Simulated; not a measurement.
# BeF (doublet): wave-function methods side by side at distance F1–Be2 = 3.647 Å, cc-pVTZ

Aim: climb from Hartree-Fock through coupled cluster and multireference methods for BeF (doublet) at one geometry and basis, and see what each rung misses.

The runs use an electronic-structure code, Gaussian basis; cc-pVTZ, core rule «outside noble gas», up to 2 orbitals frozen.

The runs, in order: UHF; CCSD(T) on ROHF; CCSD(T) on UHF; BCCD(T) on ROHF; CISD; CCSDT(Q) on ROHF; CCSDT(Q) on UHF; CASSCF and NEVPT2, 3 electrons in 3 orbitals; CASSCF and MRCISD+Q, 9 electrons in 8 orbitals; CASSCF and NEVPT2, 9 electrons in 8 orbitals.

21 further runs of the same task are left out: 10 for a known fault of the program, 9 that didn't finish, 2 set aside as unsound or not needed.

### 1 What is computed

The geometry derives from a PBE0/def2-TZVP stationary point (not a proven minimum). One bond is set to the value named and the two fragments are kept rigid.

2 atoms, charge 0, spin multiplicity 2.

Atoms are counted from 1 here; the program's logs count them from 0.

No contacts short enough for the rule that draws bonds.

In the tables R marks a restricted open-shell determinant and U an unrestricted one; 'pair' is the active space of 3 electrons in 3 orbitals; 'valence' is the active space of 9 electrons in 8 orbitals; energies count from the table's Hartree-Fock row.

### 2 UHF

The input, in.yaml:

```yaml
crystal:
  periodic: [false, false, false]
  atoms:
    - {symbol: F, position_ang: [0.000000, 0.000000, 0.000000]}
    - {symbol: Be, position_ang: [0.000000, 0.000000, 3.647000]}
basis:
  gaussian: {orbitals: cc-pVTZ}
magnetization: {spin_polarized: true, initial_magnetization: 1}
hamiltonian: {xc: hf}
output: {orbitals: {seedname: orbitals}}
```

On the command line:

```sh
$ dft run in.yaml --threads 1 --pin off --events-out ev --progress --plain --max-ram 2393MiB
```

Standard output:

```text
Functional definition: HF
  name "HF"
  cite "Fock, Z. Phys. 61, 126 (1930) doi:10.1007/BF01340294"
  parent pbe
  exchange = exact_x
  correlation = 0
379 factors; their error is unknown
mean field evaluation 1: about -3095.2568 eV, gradient 2.9e1 eV
mean field evaluation 2: about -3076.4732 eV, gradient 7.7e1 eV
mean field evaluation 4: about -3098.3658 eV, gradient 1.8e0 eV
mean field evaluation 8: about -3098.4704 eV, gradient 1.2e0 eV
mean field evaluation 16: about -3101.5058 eV, gradient 2.6e-3 eV
mean field evaluation 32: about -3101.5139 eV, gradient 6.1e-2 eV
mean field evaluation 64: about -3100.8877 eV, gradient 3.7e0 eV
mean field evaluation 96: about -3099.9041 eV, gradient 1.2e-1 eV
mean field evaluation 128: about -3096.4535 eV, gradient 2.1e1 eV
mean field evaluation 160: about -3099.8913 eV, gradient 1.2e-1 eV
mean field evaluation 192: about -3098.3658 eV, gradient 1.8e0 eV
mean field evaluation 224: about -3099.9433 eV, gradient 2.3e-4 eV
mean field evaluation 256: about -3099.8198 eV, gradient 4.6e-1 eV
mean field -3101.52466374 eV, -113.9789291037 hartree, gradient 4.0e-6 eV, S^2 0.917720; 7 other end points of the search recorded, 0 dependent functions left out
reference -3101.52466374 eV, -113.9789291037 hartree; 7, 6 occupied and 53, 54 virtual orbitals, 379 factors
Total energy: -3101.52466374 eV, -113.9789291037 hartree
```

Run time: 4.5 s. Hardware: 1 thread of Intel Xeon at 2.50GHz, shared host.

From the report: ⟨S²⟩ of the determinant 0.918 (pure doublet: 0.75).

### 3 CCSD(T) on ROHF

The input, in.yaml:

```yaml
crystal:
  periodic: [false, false, false]
  atoms:
    - {symbol: F, position_ang: [0.000000, 0.000000, 0.000000]}
    - {symbol: Be, position_ang: [0.000000, 0.000000, 3.647000]}
basis:
  gaussian: {orbitals: cc-pVTZ}
magnetization: {spin_polarized: false, initial_magnetization: 1}
correlation: {method: ccsd_t, electrons: outside_noble_gas}
```

Same command.

Standard output (excerpt; [...] marks lines left out):

```text
Functional definition: HF
  name "HF"
  cite "Fock, Z. Phys. 61, 126 (1930) doi:10.1007/BF01340294"
  parent pbe
[...]
360 factors; integrals over basis functions are off by at most 1.4e-3 eV
[...]
mean field -3101.37856357 eV, -113.9735600213 hartree, gradient 3.7e-6 eV, S^2 0.750000; 10 other end points of the search recorded, 0 dependent functions left out
[...]
determinant -3101.37856357 eV, -113.9735600213 hartree, with singles and doubles -3108.51779975 eV, -114.2359221117 hartree
determinant -3101.37262455 eV, -113.9733417665 hartree, with singles and doubles -3108.50983569 eV, -114.2356294381 hartree
determinant -3094.76433088 eV, -113.7304914531 hartree, with singles and doubles -3102.28223670 eV, -114.0067693964 hartree
determinant -3101.37856357 eV, -113.9735600213 hartree, with singles and doubles -3108.50847776 eV, -114.2355795349 hartree
determinant -3101.37262455 eV, -113.9733417665 hartree, with singles and doubles -3108.49662836 eV, -114.2351440775 hartree
2 core orbitals not correlated: weight in the atoms' cores, before any rotation towards them, 1.000 or more for the frozen orbitals, at most 0.000 for the correlated occupied ones
reference -3101.37856357 eV, -113.9735600213 hartree; 5, 4 occupied and 53, 54 virtual orbitals, 360 factors
second order -6.26432481 eV of doubles, -0.09313127 eV of singles
cycle   1  -7.12991317 eV  change    1.0e-6 eV  update   3.8e-6
perturbative correction -0.10229003 eV, -0.0037590893 hartree
Total energy: -3108.61076677 eV, -114.2393385868 hartree
```

Wall time 25 s (1 thread of Intel Xeon at 2.50GHz, shared host).

From the report: correlation -7.2322 eV; T1 0.016; largest double amplitude 0.13.

### 4 CCSD(T) on UHF

in.yaml, as its differences from that of step 3:

```diff
@@ -7,3 +7,3 @@
   gaussian: {orbitals: cc-pVTZ}
-magnetization: {spin_polarized: false, initial_magnetization: 1}
+magnetization: {spin_polarized: true, initial_magnetization: 1}
 correlation: {method: ccsd_t, electrons: outside_noble_gas}
```

Launched as before.

Standard output (excerpt; [...] marks lines left out):

```text
Functional definition: HF
  name "HF"
  cite "Fock, Z. Phys. 61, 126 (1930) doi:10.1007/BF01340294"
  parent pbe
[...]
360 factors; integrals over basis functions are off by at most 1.4e-3 eV
[...]
mean field -3101.52474328 eV, -113.9789320267 hartree, gradient 1.7e-6 eV, S^2 0.917727; 33 other end points of the search recorded, 0 dependent functions left out
determinant -3101.52474328 eV, -113.9789320267 hartree, with singles and doubles -3108.51130524 eV, -114.2356834430 hartree
determinant -3101.50808385 eV, -113.9783198039 hartree, with singles and doubles -3108.50439136 eV, -114.2354293625 hartree
determinant -3101.50454884 eV, -113.9781898946 hartree, with singles and doubles -3108.51365970 eV, -114.2357699676 hartree
determinant -3101.50448380 eV, -113.9781875043 hartree, with singles and doubles -3108.50671460 eV, -114.2355147401 hartree
[...]
determinant -3101.50258435 eV, -113.9781177009 hartree, with singles and doubles -3108.49899041 eV, -114.2352308813 hartree
determinant -3101.49789217 eV, -113.9779452665 hartree, with singles and doubles -3108.49913900 eV, -114.2352363419 hartree
determinant -3101.50268766 eV, -113.9781214976 hartree, with singles and doubles -3108.52098255 eV, -114.2360390777 hartree
determinant -3101.50268766 eV, -113.9781214976 hartree, with singles and doubles -3108.51083943 eV, -114.2356663248 hartree
2 core orbitals not correlated: weight in the atoms' cores, before any rotation towards them, 1.000 or more for the frozen orbitals, at most 0.000 for the correlated occupied ones
reference -3101.52474328 eV, -113.9789320267 hartree; 5, 4 occupied and 53, 54 virtual orbitals, 360 factors
second order -6.09485299 eV of doubles, -0.00000000 eV of singles
cycle   1  -6.98621005 eV  change    3.1e-7 eV  update   3.7e-6
perturbative correction -0.10122320 eV, -0.0037198841 hartree
Total energy: -3108.61217654 eV, -114.2393903948 hartree
```

Run time: 53 s. Hardware: 1 thread of Intel Xeon at 2.50GHz, shared host.

From the report: ⟨S²⟩ of the determinant 0.918 (pure doublet: 0.75); correlation -7.0874 eV; T1 0.055; largest double amplitude 0.13.

### 5 BCCD(T) on ROHF

The input, in.yaml:

```yaml
crystal:
  periodic: [false, false, false]
  atoms:
    - {symbol: F, position_ang: [0.000000, 0.000000, 0.000000]}
    - {symbol: Be, position_ang: [0.000000, 0.000000, 3.647000]}
basis:
  gaussian: {orbitals: cc-pVTZ}
magnetization: {spin_polarized: false, initial_magnetization: 1}
correlation: {method: bccd_t, electrons: outside_noble_gas}
```

Same command.

Standard output (excerpt; [...] marks lines left out):

```text
Functional definition: HF
  name "HF"
  cite "Fock, Z. Phys. 61, 126 (1930) doi:10.1007/BF01340294"
  parent pbe
[...]
360 factors; integrals over basis functions are off by at most 1.4e-3 eV
[...]
mean field -3101.37856357 eV, -113.9735600213 hartree, gradient 3.7e-6 eV, S^2 0.750000; 10 other end points of the search recorded, 0 dependent functions left out
[...]
determinant -3101.37856357 eV, -113.9735600213 hartree, with singles and doubles -3108.51779975 eV, -114.2359221117 hartree
determinant -3101.37262455 eV, -113.9733417665 hartree, with singles and doubles -3108.50983569 eV, -114.2356294381 hartree
determinant -3094.76433088 eV, -113.7304914531 hartree, with singles and doubles -3102.28223670 eV, -114.0067693964 hartree
determinant -3101.37856357 eV, -113.9735600213 hartree, with singles and doubles -3108.50847776 eV, -114.2355795349 hartree
determinant -3101.37262455 eV, -113.9733417665 hartree, with singles and doubles -3108.49662836 eV, -114.2351440775 hartree
2 core orbitals not correlated: weight in the atoms' cores, before any rotation towards them, 1.000 or more for the frozen orbitals, at most 0.000 for the correlated occupied ones
reference -3101.37856357 eV, -113.9735600213 hartree; 5, 4 occupied and 53, 54 virtual orbitals, 360 factors
second order -6.26432481 eV of doubles, -0.09313127 eV of singles
cycle   1  -7.12721849 eV  change    2.7e-3 eV  update   2.0e-3
[...]
cycle  10  -7.12567787 eV  change    1.4e-7 eV  update   7.0e-6
perturbative correction -0.10665042 eV, -0.0039193308 hartree
Total energy: -3108.61089187 eV, -114.2393431839 hartree
```

It took 25 s on 1 thread of Intel Xeon at 2.50GHz, shared host.

From the report: correlation -7.2323 eV; largest double amplitude 0.13.

### 6 CISD

in.yaml, as its differences from that of step 5:

```diff
@@ -8,2 +8,2 @@
 magnetization: {spin_polarized: false, initial_magnetization: 1}
-correlation: {method: bccd_t, electrons: outside_noble_gas}
+correlation: {active_space: {ras: {orbitals: [4, 1, 53], electrons: 9, max_holes: 2, max_particles: 2}, fixed_orbitals: true}}
```

Same command.

Standard output:

```text
Functional definition: HF
  name "HF"
  cite "Fock, Z. Phys. 61, 126 (1930) doi:10.1007/BF01340294"
  parent pbe
  exchange = exact_x
  correlation = 0
360 factors; integrals over basis functions are off by at most 1.4e-3 eV
mean field evaluation 1: about -3095.1677 eV, gradient 4.1e1 eV
mean field evaluation 2: about -3095.1687 eV, gradient 4.1e1 eV
mean field evaluation 4: about -3097.8153 eV, gradient 1.6e1 eV
mean field evaluation 8: about -3098.4596 eV, gradient 3.6e0 eV
mean field evaluation 16: about -3098.8702 eV, gradient 2.6e1 eV
mean field evaluation 32: about -3087.7498 eV, gradient 5.1e1 eV
mean field evaluation 64: about -3096.7639 eV, gradient 4.5e0 eV
mean field evaluation 96: about -3094.7705 eV, gradient 3.6e-2 eV
mean field -3101.37856357 eV, -113.9735600213 hartree, gradient 3.7e-6 eV, S^2 0.750000; 9 other end points of the search recorded, 0 dependent functions left out
reference -3101.37856357 eV, -113.9735600213 hartree; 7, 6 occupied and 53, 54 virtual orbitals, 360 factors
state -3107.99266926 eV, -114.2166239222 hartree
Total energy: -3107.99266926 eV, -114.2166239222 hartree
```

Run time: 11 s. Hardware: 1 thread of Intel Xeon at 2.50GHz, shared host.

From the report: 30,790 determinants.

### 7 CCSDT(Q) on ROHF

in.yaml, as its differences from that of step 6:

```diff
@@ -8,2 +8,2 @@
 magnetization: {spin_polarized: false, initial_magnetization: 1}
-correlation: {active_space: {ras: {orbitals: [4, 1, 53], electrons: 9, max_holes: 2, max_particles: 2}, fixed_orbitals: true}}
+correlation: {method: ccsdt_q, electrons: outside_noble_gas}
```

Launched as before.

Standard output (excerpt; [...] marks lines left out):

```text
Functional definition: HF
  name "HF"
  cite "Fock, Z. Phys. 61, 126 (1930) doi:10.1007/BF01340294"
  parent pbe
[...]
611 factors; integrals over basis functions are off by at most 2.1e-7 eV
[...]
mean field -3101.37862143 eV, -113.9735621477 hartree, gradient 2.5e-9 eV, S^2 0.750000; 10 other end points of the search recorded, 0 dependent functions left out
[...]
determinant -3101.37862143 eV, -113.9735621477 hartree, with singles and doubles -3108.51787741 eV, -114.2359249657 hartree
determinant -3101.37267766 eV, -113.9733437181 hartree, with singles and doubles -3108.50987181 eV, -114.2356307653 hartree
determinant -3094.76436875 eV, -113.7304928450 hartree, with singles and doubles -3102.28221702 eV, -114.0067686732 hartree
determinant -3101.37862143 eV, -113.9735621477 hartree, with singles and doubles -3108.50854534 eV, -114.2355820185 hartree
determinant -3101.37267766 eV, -113.9733437181 hartree, with singles and doubles -3108.49669344 eV, -114.2351464692 hartree
2 core orbitals not correlated: weight in the atoms' cores, before any rotation towards them, 1.000 or more for the frozen orbitals, at most 0.000 for the correlated occupied ones
reference -3101.37862143 eV, -113.9735621477 hartree; 5, 4 occupied and 53, 54 virtual orbitals, 611 factors
second order -6.26435007 eV of doubles, -0.09313126 eV of singles
cycle   1  -6.79576255 eV  change   -4.4e-1 eV  update   7.8e-2
[...]
cycle  30  -7.23790296 eV  change   -2.8e-7 eV  update   1.1e-6
perturbative correction -0.00192975 eV, -0.0000709170 hartree
Total energy: -3108.61845415 eV, -114.2396210926 hartree
```

Wall time 3.4 min (1 thread of Intel Xeon at 2.50GHz, shared host); peak memory 0.77 GiB.

From the report: correlation -7.2398 eV; T1 0.016; largest double amplitude 0.13.

(Part 1 of 2 ends here.)
